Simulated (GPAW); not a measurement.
The system is SnTe3.

```
CELL_PARAMETERS angstrom
0.00000 3.86122 3.86122
3.86122 0.00000 3.86122
3.86122 3.86122 0.00000
ATOMIC_POSITIONS crystal
Te 0.50000 0.50000 0.50000
Te 0.75000 0.75000 0.75000
Te 0.25000 0.25000 0.25000
Sn 0.00000 0.00000 0.00000
```

The cell comes from a database or a generator and needn't be the stable form of this composition.

```yaml
Program: GPAW 26.7.0
Task: relaxation of cell and atoms
Functional: PBEsol
Potentials_or_basis: PAW data sets generated in the run's folder for this functional
Cutoff: 600 eV
Basis: pw
k_mesh: 6 × 6 × 6
Occupations: fermi-dirac, width 0.05 eV
Spin: no spin polarisation
```

At the start: pressure -3.2 GPa; volume 28.78 Å³/atom.

Question: Where does the relaxation end?

Answer: Over 4 steps the energy falls by 18.3 meV/atom and the volume is 26.96 Å³/atom (-6.3 %); space group Fm-3m (No. 225, to 0.05 Å).

The path:
```
step  energy change (eV)  largest force (eV/Å)  pressure (GPa)  volume (Å³)
   1              0.0000                0.0000           -3.21       115.13
   2             -0.0132                0.0000           -2.94       114.43
   3             -0.0730                0.0000            0.21       107.42
   4             -0.0734                0.0000           -0.01       107.85
```

Final structure:
```
CELL_PARAMETERS angstrom
0.00000 3.77804 3.77804
3.77804 0.00000 3.77804
3.77804 3.77804 0.00000
ATOMIC_POSITIONS crystal
Te 0.50000 0.50000 0.50000
Te 0.75000 0.75000 0.75000
Te 0.25000 0.25000 0.25000
Sn 0.00000 0.00000 0.00000
```

Caveat: the real-space grid changes only in steps as the cell moves.

Time and hardware: the PBEsol cell relaxation behind this (4 atoms in its input) took 79 s of wall time on one thread of AMD EPYC 7R43 (Zen 3). The host was shared, so the time is rough.
